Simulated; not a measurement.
# C₃H₆Al radical: single points with varied inputs, part 2 of 2

Gaussian basis; the settings change from run to run. Earlier steps stand in the parts before.

### Step 8. B2GP-PLYP/pcseg-2

Set apart from the defaults: charge +1, multiplicity 1, atoms shaken by 0.08 Å.

in.yaml reads:

```yaml
crystal:
  periodic: [false, false, false]
  atoms:
    - {symbol: C, position_ang: [-1.210549, -0.914681, -0.905490]}
    - {symbol: C, position_ang: [0.388778, -1.049257, -1.095445]}
    - {symbol: Al, position_ang: [1.376602, -0.018692, -0.016141]}
    - {symbol: C, position_ang: [0.696276, 1.229869, 1.132999]}
    - {symbol: H, position_ang: [-1.615888, -0.187589, -0.224567]}
    - {symbol: H, position_ang: [-1.706223, -1.537512, -1.428342]}
    - {symbol: H, position_ang: [0.516467, -1.796577, -1.864517]}
    - {symbol: H, position_ang: [1.457015, 1.977489, 1.685174]}
    - {symbol: H, position_ang: [0.258177, 1.860376, 0.777956]}
    - {symbol: H, position_ang: [0.119326, 0.661305, 2.069963]}
basis:
  gaussian: {orbitals: pcseg-2}
total_charge: 1
hamiltonian: {xc: {name: B2GP-PLYP}}
output: {forces: true}
```

Started as:

```console
$ dft run in.yaml --threads 4 --pin off --events-out ev --progress --plain --max-ram 10444MiB
```

The program printed:

```text
Functional definition: B2GP-PLYP
  name "B2GP-PLYP"
  cite "Karton, Tarnopolsky, Lamère, Schatz & Martin, J. Phys. Chem. A 112, 12868 (2008) doi:10.1021/jp801805p"
  cite "Becke, Phys. Rev. A 38, 3098 (1988) doi:10.1103/PhysRevA.38.3098"
  cite "Lee, Yang & Parr, Phys. Rev. B 37, 785 (1988) doi:10.1103/PhysRevB.37.785"
  parameter a = 0.65
  parameter c = 0.36
  exchange = (1 - a)*b88_x + a*exact_x
  correlation = (1 - c)*lyp_c + c*(mp2_os + mp2_ss)
1212 factors; integrals over basis functions are off by at most 9.1e-4 eV
mean field evaluation 1: about -9768.6505 eV, gradient 6.9e1 eV
mean field evaluation 2: about -9768.8005 eV, gradient 6.9e1 eV
mean field evaluation 4: about -9779.9476 eV, gradient 5.0e0 eV
mean field evaluation 8: about -9780.0305 eV, gradient 5.0e-1 eV
mean field evaluation 16: about -9780.0319 eV, gradient 4.4e-4 eV
mean field -9780.03188620 eV, -359.4095426740 hartree, gradient 7.2e-6 eV, S^2 0.000000; 0 other end points of the search recorded, 0 dependent functions left out; unrestricted orbitals would lower it
8 core orbitals not correlated: weight in the atoms' cores, before any rotation towards them, 1.000 or more for the frozen orbitals, at most 0.000 for the correlated occupied ones
reference -9780.03201494 eV, -359.4095474054 hartree; 10, 10 occupied and 190, 190 virtual orbitals, 1212 factors
second order -17.84293931 eV of doubles, -0.00000000 eV of singles
the calculation of the forces begins
Total energy: -9786.45547309 eV, -359.6456051384 hartree
Atom 0 at    -1.210549    -0.914681    -0.905490 Å, force    10.598586     4.015312     3.242402 eV/Å
Atom 1 at     0.388778    -1.049257    -1.095445 Å, force    -7.268586    -1.329249    -1.148505 eV/Å
Atom 2 at     1.376602    -0.018692    -0.016141 Å, force    -0.227023     0.270044     0.144369 eV/Å
Atom 3 at     0.696276     1.229869     1.132999 Å, force     9.953550   -10.230349    12.568416 eV/Å
Atom 4 at    -1.615888    -0.187589    -0.224567 Å, force    -0.200852    -0.130529    -0.027162 eV/Å
Atom 5 at    -1.706223    -1.537512    -1.428342 Å, force    -3.675558    -4.077785    -3.612615 eV/Å
Atom 6 at     0.516467    -1.796577    -1.864517 Å, force     0.480196     0.010451     0.165926 eV/Å
Atom 7 at     1.457015     1.977489     1.685174 Å, force    -1.141775    -2.176250    -0.814444 eV/Å
Atom 8 at     0.258177     1.860376     0.777956 Å, force    -9.949593    12.099482    -7.821274 eV/Å
Atom 9 at     0.119326     0.661305     2.069963 Å, force     1.431056     1.548874    -2.697114 eV/Å
Dipole moment:     0.598948     0.030483     0.115004 e Å
```

Wall time 4.1 s (4 threads of Intel Xeon 6975P-C, shared host); peak memory 0.65 GiB.

Largest force 19.018 eV/Å.

### Step 9. BHLYP/6-31G*

Options: atoms shaken by 0.03 Å, a grid of angular degree 23, D3(BJ) with three-body dispersion, high accuracy.

in.yaml reads:

```yaml
crystal:
  periodic: [false, false, false]
  atoms:
    - {symbol: C, position_ang: [-1.156411, -0.897093, -0.983255]}
    - {symbol: C, position_ang: [0.141630, -1.132532, -1.117300]}
    - {symbol: Al, position_ang: [1.461652, 0.045952, -0.068050]}
    - {symbol: C, position_ang: [0.729795, 1.265948, 1.196130]}
    - {symbol: H, position_ang: [-1.521997, -0.221538, -0.145867]}
    - {symbol: H, position_ang: [-1.849452, -1.522849, -1.429710]}
    - {symbol: H, position_ang: [0.532849, -1.857017, -1.892159]}
    - {symbol: H, position_ang: [1.464447, 1.841754, 1.767632]}
    - {symbol: H, position_ang: [0.110560, 1.926558, 0.686086]}
    - {symbol: H, position_ang: [0.062238, 0.711666, 1.929006]}
basis:
  gaussian: {orbitals: "6-31G*", final_grid: {core_spheres: 8, valence_spheres: 7, degree: 23}}
magnetization: {spin_polarized: true, initial_magnetization: 1}
hamiltonian: {xc: {name: BHLYP}, dispersion: d3bjatm}
accuracy: high
```

Launched as before.

The program printed:

```text
Functional definition: BHLYP
  name "BHLYP"
  cite "Becke, J. Chem. Phys. 98, 1372 (1993) doi:10.1063/1.464304"
  cite "Becke, Phys. Rev. A 38, 3098 (1988) doi:10.1103/PhysRevA.38.3098"
  cite "Lee, Yang & Parr, Phys. Rev. B 37, 785 (1988) doi:10.1103/PhysRevB.37.785"
  parameter a = 0.5
  exchange = (1 - a)*b88_x + a*exact_x
  correlation = lyp_c
1774 factors; integrals over basis functions are off by at most 3.4e-9 eV
mean field evaluation 1: about -9795.2266 eV, gradient 3.4e1 eV
mean field evaluation 2: about -9796.5551 eV, gradient 2.9e1 eV
mean field evaluation 4: about -9801.0151 eV, gradient 7.0e-1 eV
mean field evaluation 8: about -9801.0414 eV, gradient 6.0e-2 eV
mean field evaluation 16: about -9801.0415 eV, gradient 5.7e-4 eV
mean field evaluation 32: about -9801.0415 eV, gradient 5.6e-8 eV
mean field -9801.04152571 eV, -360.1816326853 hartree, gradient 5.5e-8 eV, S^2 0.752846; 0 other end points of the search recorded, 0 dependent functions left out
reference -9801.04156072 eV, -360.1816339718 hartree; 19, 18 occupied and 57, 58 virtual orbitals, 1774 factors
Total energy: -9801.32991345 eV, -360.1922307392 hartree
```

Run time: 0.8 s. Hardware: 4 threads of Intel Xeon 6975P-C, shared host.

⟨S²⟩ 0.753.

### Step 10. BHLYP/STO-3G

This run has charge +1, multiplicity 1, finite nuclei, D4 dispersion, the search for lower states set to off.

in.yaml reads:

```yaml
crystal:
  periodic: [false, false, false]
  atoms:
    - {symbol: C, position_ang: [-1.105179, -0.956141, -0.900967]}
    - {symbol: C, position_ang: [0.203508, -1.108383, -1.119985]}
    - {symbol: Al, position_ang: [1.485691, -0.034382, -0.093718]}
    - {symbol: C, position_ang: [0.716773, 1.229274, 1.207920]}
    - {symbol: H, position_ang: [-1.488345, -0.249890, -0.166695]}
    - {symbol: H, position_ang: [-1.865514, -1.523075, -1.437525]}
    - {symbol: H, position_ang: [0.497891, -1.838212, -1.873556]}
    - {symbol: H, position_ang: [1.472457, 1.794077, 1.756219]}
    - {symbol: H, position_ang: [0.064890, 1.945205, 0.694632]}
    - {symbol: H, position_ang: [0.100929, 0.690424, 1.936777]}
basis:
  gaussian: {orbitals: STO-3G, nuclear_model: gaussian}
total_charge: 1
hamiltonian: {xc: {name: BHLYP}, dispersion: d4}
scf: {lower_state_search: off}
output: {forces: true}
```

Same command.

The program printed:

```text
Functional definition: BHLYP
  name "BHLYP"
  cite "Becke, J. Chem. Phys. 98, 1372 (1993) doi:10.1063/1.464304"
  cite "Becke, Phys. Rev. A 38, 3098 (1988) doi:10.1103/PhysRevA.38.3098"
  cite "Lee, Yang & Parr, Phys. Rev. B 37, 785 (1988) doi:10.1103/PhysRevB.37.785"
  parameter a = 0.5
  exchange = (1 - a)*b88_x + a*exact_x
  correlation = lyp_c
these checks for a lower state are left out or cut short: stability, starts, cluster_reference, orbital_swaps, neighbouring_geometries, increment
380 factors; integrals over basis functions are off by at most 5.2e-5 eV
mean field evaluation 1: about -9676.3513 eV, gradient 2.7e1 eV
mean field evaluation 2: about -9677.8776 eV, gradient 2.0e1 eV
mean field evaluation 4: about -9679.2999 eV, gradient 6.4e-1 eV
mean field evaluation 8: about -9679.2770 eV, gradient 7.9e-3 eV
mean field -9679.27698940 eV, -355.7068685107 hartree, gradient 2.0e-6 eV, S^2 0.000000; 0 other end points of the search recorded, 0 dependent functions left out
the calculation of the forces begins
reference -9679.27712523 eV, -355.7068735024 hartree; 18, 18 occupied and 12, 12 virtual orbitals, 380 factors
Total energy: -9679.48639733 eV, -355.7145641105 hartree
Atom 0 at    -1.105179    -0.956141    -0.900967 Å, force     1.077303     0.604161     0.558972 eV/Å
Atom 1 at     0.203508    -1.108383    -1.119985 Å, force     1.169713    -0.090717    -0.134530 eV/Å
Atom 2 at     1.485691    -0.034382    -0.093718 Å, force    -4.113424     0.153393     0.328479 eV/Å
Atom 3 at     0.716773     1.229274     1.207920 Å, force     1.497320    -0.182027    -0.257638 eV/Å
Atom 4 at    -1.488345    -0.249890    -0.166695 Å, force    -0.232559     0.108183     0.123021 eV/Å
Atom 5 at    -1.865514    -1.523075    -1.437525 Å, force     0.008912    -0.166946    -0.173677 eV/Å
Atom 6 at     0.497891    -1.838212    -1.873556 Å, force     0.253125     0.012168     0.000515 eV/Å
Atom 7 at     1.472457     1.794077     1.756219 Å, force    -0.144236     0.057624     0.063563 eV/Å
Atom 8 at     0.064890     1.945205     0.694632 Å, force     0.239371    -0.217674    -0.278035 eV/Å
Atom 9 at     0.100929     0.690424     1.936777 Å, force     0.244475    -0.278166    -0.230670 eV/Å
Dipole moment:     1.012095     0.062731     0.019764 e Å
Checks for a lower state left out: stability, starts, cluster_reference, orbital_swaps, neighbouring_geometries, increment
```

Run time: 0.2 s. Hardware: 4 threads of Intel Xeon 6975P-C, shared host.

Largest force 4.129 eV/Å.

### Step 11. The runs in one table

```tsv
level	charge	multiplicity	geometry	functions	energy (eV)	time
BHLYP/def2-SVPD	0	4	shaken	132	-9780.105	1.9 s
BLYP/def2-TZVPD	0	2	relaxed	208	-9803.862	3.4 s
BCCD(T)/cc-pVDZ	0	2	shaken, point charge	90	-9781.409	30 s
r2SCAN0/cc-pVTZ-DK	0	2	relaxed, point charge	208	-9816.728	4.3 s
HSE06/6-31G	0	2	relaxed	52	-9795.069	0.65 s
wB97/def2-TZVPD	0	2	relaxed	208	-9804.185	23 s
B2GP-PLYP/pcseg-2	1	1	shaken	208	-9786.455	4.1 s
BHLYP/6-31G*	0	2	shaken	76	-9801.330	0.8 s
BHLYP/STO-3G	1	1	relaxed	30	-9679.486	0.2 s
```

### Step 12. Results

This closing draws on all 2 parts.

```
                                         quantity                  value
                                             runs                      9
                                         quickest    BHLYP/STO-3G, 0.2 s
                                          slowest  BCCD(T)/cc-pVDZ, 30 s
spread of total energies, same state and geometry                 9.1 eV
                  dipole, same state and geometry         0.51 to 0.62 D
```

What this shows: Run time spans a factor of 150, from BHLYP/STO-3G to BCCD(T)/cc-pVDZ. The jobs differ in tasks and options as well as level. The totals spread over 9 eV; they can't be compared across methods or bases. At the PBE0-D4/def2-TZVP geometry and in the same state, runs without warnings or point charges leave forces up to 0.44 eV/Å (BLYP/def2-TZVPD).
